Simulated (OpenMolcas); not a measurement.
# Pd⁵⁺ among point charges: CASSCF and CASPT2 levels and susceptibility, part 2 of 2

Aim: the splitting of the states of Pd⁵⁺ in the field of 6 point charges, its lowest levels with spin-orbit coupling and its magnetic susceptibility.

OpenMolcas 26.06; ANO-RCC-VTZP, DKH2, active space 5 electrons in 5 orbitals (4d), orbitals: per spin and parity. Surroundings: 6 point charges of -1 e arranged as a tetragonal octahedron (D4h), 1.75 Å from the ion, with the axial distance 1.522 Å. The steps go on from the part before.

## Step 7: CASPT2: IPEA 0.25, imaginary shift 0.1 (closed shells correlated: 4s 4p)

File a.inp:

```
>>> COPY JOB001 $Project.JobIph
&CASPT2
Multistate=1 1
Frozen=8 6
IPEA=0.25
Imaginary=0.1
MaxIter=60
WThr=0.0 0.3 0.05
PrWF=0.5
NoMix
>>> COPY JOB002 $Project.JobIph
&CASPT2
Multistate=24 1 2 3 4 5 6 7 8 9 10 11 12 13 14 15 16 17 18 19 20 21 22
23 24
NoMult
Frozen=8 6
IPEA=0.25
Imaginary=0.1
MaxIter=60
WThr=0.0 0.3 0.05
PrWF=0.5
NoMix
>>> COPY JOB003 $Project.JobIph
&CASPT2
Multistate=75 1 2 3 4 5 6 7 8 9 10 11 12 13 14 15 16 17 18 19 20 21 22
23 24 25 26 27 28 29 30 31 32 33 34 35 36 37 38 39 40 41 42 43 44 45 46
47 48 49 50 51 52 53 54 55 56 57 58 59 60 61 62 63 64 65 66 67 68 69 70
71 72 73 74 75
NoMult
Frozen=8 6
IPEA=0.25
Imaginary=0.1
MaxIter=60
WThr=0.0 0.3 0.05
PrWF=0.5
NoMix
```

Standard output:

```text
Orbital specifications:
      -----------------------

      Symmetry species                           1   2
                                                ag  au
      Frozen orbitals                            8   6
      Inactive orbitals                          1   3
      Active orbitals                            5   0
      Secondary orbitals                        22  23
      Deleted orbitals                           0   0
      Number of basis functions                 36  32
Type of calculation                        SS-CASPT2
      Fock operator                              state-specific
      IPEA shift                                 0.25
      Real shift                                 0.00
      Imaginary shift                            0.10
      The input orbitals will be transformed to quasi-canonical
Reference energy:       -5045.4680258111
      E2 (Non-variational):      -0.3565618331
      Shift correction:          -0.0000823248
      E2 (Variational):          -0.3566441579
      Total energy:           -5045.8246699690
      Residual norm:              0.0000001105
      Reference weight:           0.95154
      Contributions to the CASPT2 correlation energy
      Active & Virtual Only:         -0.0660552651
      One Inactive Excited:          -0.1881092914
      Two Inactive Excited:          -0.1023972766
::    CASPT2 Root  1     Total energy:  -5045.82466997
Orbital specifications:
      -----------------------

      Symmetry species                           1   2
                                                ag  au
      Frozen orbitals                            8   6
      Inactive orbitals                          1   3
      Active orbitals                            5   0
      Secondary orbitals                        22  23
      Deleted orbitals                           0   0
      Number of basis functions                 36  32
Type of calculation                        SS-CASPT2
      Fock operator                              state-specific
      IPEA shift                                 0.25
      Real shift                                 0.00
      Imaginary shift                            0.10
      The input orbitals will be transformed to quasi-canonical
Reference energy:       -5045.3388528918
      E2 (Non-variational):      -0.3681620915
      Shift correction:          -0.0000859085
      E2 (Variational):          -0.3682479999
      Total energy:           -5045.7071008917
      Residual norm:              0.0000000310
      Reference weight:           0.95003
      Contributions to the CASPT2 correlation energy
      Active & Virtual Only:         -0.0747727658
      One Inactive Excited:          -0.1878332825
      Two Inactive Excited:          -0.1055560432
Reference energy:       -5045.3388528918
      E2 (Non-variational):      -0.3681620780
      Shift correction:          -0.0000859084
      E2 (Variational):          -0.3682479864
      Total energy:           -5045.7071008782
      Residual norm:              0.0000000310
      Reference weight:           0.95003
      Contributions to the CASPT2 correlation energy
      Active & Virtual Only:         -0.0747727521
      One Inactive Excited:          -0.1878332796
      Two Inactive Excited:          -0.1055560463
::    CASPT2 Root  1     Total energy:  -5045.70710089
::    CASPT2 Root  2     Total energy:  -5045.70710088
::    CASPT2 Root  3     Total energy:  -5045.70469027
::    CASPT2 Root  4     Total energy:  -5045.69756520
::    CASPT2 Root  5     Total energy:  -5045.69509405
::    CASPT2 Root  6     Total energy:  -5045.69334508
::    CASPT2 Root  7     Total energy:  -5045.69334507
::    CASPT2 Root  8     Total energy:  -5045.69042324
::    CASPT2 Root  9     Total energy:  -5045.68956237
::    CASPT2 Root 10     Total energy:  -5045.67646968
::    CASPT2 Root 11     Total energy:  -5045.67034751
::    CASPT2 Root 12     Total energy:  -5045.67034751
::    CASPT2 Root 13     Total energy:  -5045.67028311
::    CASPT2 Root 14     Total energy:  -5045.65458309
::    CASPT2 Root 15     Total energy:  -5045.66337505
::    CASPT2 Root 16     Total energy:  -5045.64780986
::    CASPT2 Root 17     Total energy:  -5045.64780985
::    CASPT2 Root 18     Total energy:  -5045.60483359
::    CASPT2 Root 19     Total energy:  -5045.60400034
::    CASPT2 Root 20     Total energy:  -5045.60400033
::    CASPT2 Root 21     Total energy:  -5045.59625178
::    CASPT2 Root 22     Total energy:  -5045.59625178
::    CASPT2 Root 23     Total energy:  -5045.59253396
::    CASPT2 Root 24     Total energy:  -5045.57501198
Orbital specifications:
      -----------------------

      Symmetry species                           1   2
                                                ag  au
      Frozen orbitals                            8   6
      Inactive orbitals                          1   3
      Active orbitals                            5   0
      Secondary orbitals                        22  23
      Deleted orbitals                           0   0
      Number of basis functions                 36  32
Type of calculation                        SS-CASPT2
      Fock operator                              state-specific
      IPEA shift                                 0.25
      Real shift                                 0.00
      Imaginary shift                            0.10
      The input orbitals will be transformed to quasi-canonical
Reference energy:       -5045.2812376612
      E2 (Non-variational):      -0.3699840201
      Shift correction:          -0.0000849199
      E2 (Variational):          -0.3700689401
      Total energy:           -5045.6513066013
      Residual norm:              0.0000005700
      Reference weight:           0.95007
      Contributions to the CASPT2 correlation energy
      Active & Virtual Only:         -0.0740008820
      One Inactive Excited:          -0.1933545360
      Two Inactive Excited:          -0.1026286022
Reference energy:       -5045.2812376612
      E2 (Non-variational):      -0.3699840115
      Shift correction:          -0.0000849199
      E2 (Variational):          -0.3700689315
      Total energy:           -5045.6513065927
      Residual norm:              0.0000005700
      Reference weight:           0.95007
      Contributions to the CASPT2 correlation energy
      Active & Virtual Only:         -0.0740008755
      One Inactive Excited:          -0.1933545338
      Two Inactive Excited:          -0.1026286022
::    CASPT2 Root  1     Total energy:  -5045.65130660
::    CASPT2 Root  2     Total energy:  -5045.65130659
::    CASPT2 Root  3     Total energy:  -5045.64719965
::    CASPT2 Root  4     Total energy:  -5045.64166246
::    CASPT2 Root  5     Total energy:  -5045.64166245
::    CASPT2 Root  6     Total energy:  -5045.64201072
::    CASPT2 Root  7     Total energy:  -5045.63842457
::    CASPT2 Root  8     Total energy:  -5045.63842457
::    CASPT2 Root  9     Total energy:  -5045.63741494
::    CASPT2 Root 10     Total energy:  -5045.63652790
::    CASPT2 Root 11     Total energy:  -5045.63326836
::    CASPT2 Root 12     Total energy:  -5045.63155526
::    CASPT2 Root 13     Total energy:  -5045.62937595
::    CASPT2 Root 14     Total energy:  -5045.62311627
::    CASPT2 Root 15     Total energy:  -5045.62311628
::    CASPT2 Root 16     Total energy:  -5045.62017235
::    CASPT2 Root 17     Total energy:  -5045.61775958
::    CASPT2 Root 18     Total energy:  -5045.61769036
::    CASPT2 Root 19     Total energy:  -5045.61516143
::    CASPT2 Root 20     Total energy:  -5045.61145232
::    CASPT2 Root 21     Total energy:  -5045.60557559
::    CASPT2 Root 22     Total energy:  -5045.60557559
::    CASPT2 Root 23     Total energy:  -5045.60311612
::    CASPT2 Root 24     Total energy:  -5045.60225433
::    CASPT2 Root 25     Total energy:  -5045.60225433
::    CASPT2 Root 26     Total energy:  -5045.60149607
::    CASPT2 Root 27     Total energy:  -5045.59431818
::    CASPT2 Root 28     Total energy:  -5045.58416936
::    CASPT2 Root 29     Total energy:  -5045.58416936
::    CASPT2 Root 30     Total energy:  -5045.58952962
```

This run: 15 s of run time, 1 thread of Arm Neoverse V1, shared host.

SS-CASPT2: lowest energy less the reference's lowest, -0.3566 hartree; reference weights 0.940 to 0.952.

Spin-free states, with their symmetry labels:

```
state  degeneracy  E (cm-1)  free-ion L (%)
  6A1           1         0         S (100)
   4E           2     25803          G (69)
  4B2           1     26333          G (79)
  4A2           1     27896          G (77)
  4B1           1     28439          G (95)
   4E           2     28822          G (98)
  4A1           1     29464         G (100)
  4A1           1     29653         G (100)
  4B2           1     32526          D (77)
   4E           2     33870          D (67)
  4B1           1     33884          D (91)
  4A1           1     35400         D (100)
  4A2           1     37330          P (78)
   2E           2     38049          I (57)
   4E           2     38816          P (55)
  2B2           1     38950          I (63)
  2B1           1     40089          I (78)
   2E           2     40166          I (74)
   2E           2     40876          I (79)
  2A2           1     41098          I (84)
  2A1           1     41292          I (82)
  2B2           1     42008          I (88)
  2B1           1     42384          I (92)
  2A1           1     42862          I (98)
```

With spin-orbit coupling:

| E (cm-1) | Degeneracy | Label | 2S+1 | g |
| --- | --- | --- | --- | --- |
| 0 | 2 | E3/2 | 6 | 0.06 0.06 9.97 |
| 19 | 2 | E3/2 | 6 | 0.06 0.06 5.98 |
| 29 | 2 | E1/2 | 6 | 1.99 5.99 5.99 |
| 24800 | 2 | E3/2 | 4 | 0.91 0.91 6.61 |
| 24890 | 2 | E3/2 | 4 | 0.20 0.20 3.75 |
| 25650 | 2 | E1/2 | 4 | 0.73 1.21 1.21 |
| 25970 | 2 | E1/2 | 4 | 0.06 0.06 7.38 |
| 26140 | 2 | E3/2 | 4 | 1.42 1.42 3.54 |
| 26440 | 2 | E1/2 | 4 | 0.96 0.96 3.94 |
| 27470 | 2 | E3/2 | 4 | 0.24 0.24 3.84 |
| 27790 | 2 | E1/2 | 4 | 1.37 3.64 3.64 |
| 28100 | 2 | E3/2 | 4 | 1.17 2.30 2.30 |
| 28590 | 2 | E1/2 | 4 | 0.05 0.05 3.37 |
| 28810 | 2 | E3/2 | 4 | 0.03 0.09 0.09 |
| 28870 | 2 | E1/2 | 4 | 0.46 0.46 11.15 |
| 28940 | 2 | E1/2 | 4 | 0.80 0.80 7.12 |
| 28970 | 2 | E3/2 | 4 | 0.37 0.37 2.14 |
| 29330 | 2 | E3/2 | 4 | 0.18 0.18 6.00 |
| 29400 | 2 | E1/2 | 4 | 1.81 3.47 3.47 |
| 29680 | 2 | E3/2 | 4 | 0.27 0.27 5.20 |
| 29730 | 2 | E1/2 | 4 | 2.20 4.30 4.30 |
| 31430 | 2 | E3/2 | 4 | 2.47 2.47 5.25 |
| 32210 | 2 | E3/2 | 4 | 0.95 2.23 2.23 |
| 32520 | 2 | E1/2 | 4 | 0.20 0.20 6.46 |

Powder χT (cm³ K/mol): 3.30 at 2 K, 3.57 at 5 K, 3.90 at 10 K, 4.19 at 20 K, 4.32 at 50 K, 4.35 at 100 K, 4.35 at 150 K, 4.35 at 200 K, 4.35 at 250 K, 4.35 at 300 K.

## Step 8: The methods side by side

A. CASSCF
B. SS-CASPT2, IPEA 0.25, imaginary shift 0.1 (closed shells correlated: 4s 4p)

```
method  ground state  first gap with spin-orbit (cm-1)  χT at 300 K
     A           6A1                              12.0         4.36
     B           6A1                              18.6         4.35
```

## Step 9: Results

The summary covers parts 1 to 2.

```
                 quantity                                                                        value
                   method  SS-CASPT2, IPEA 0.25, imaginary shift 0.1 (closed shells correlated: 4s 4p)
   spin-free ground state                                              6A1, 1-fold in its orbital part
             lowest level                                            2-fold E3/2, g = 0.06, 0.06, 9.97
               next level                                                                    18.6 cm⁻¹
              χT at 300 K                                                               4.35 cm³ K/mol
effective moment at 300 K                                                                      5.90 μB
```

Cost by method:

```
                                              method  time of its own steps  time with the reference
                                           A. CASSCF                   30 s                     30 s
B. SS-CASPT2, IPEA 0.25, imaginary shift 0.1, +4s 4p                   15 s                     45 s
```

Times are of one thread on a shared host.

The spin-free ground state (6A1) comes to 100 % from free-ion S terms and keeps the highest spin of the shell. χT at 300 K is 4.35, against 4.39 cm³ K/mol for the spin alone, as a half-filled shell (L = 0) has no orbital moment. An active space of the d shell alone favours high spin; real ions in strong fields can be low spin. The field of point charges can differ much from that of real complexes. With metal d orbitals alone active, the gaps between spin states are rough; where two lie within a few thousand cm-1, their order is open. This is an electrostatic model: the charges have no orbitals.
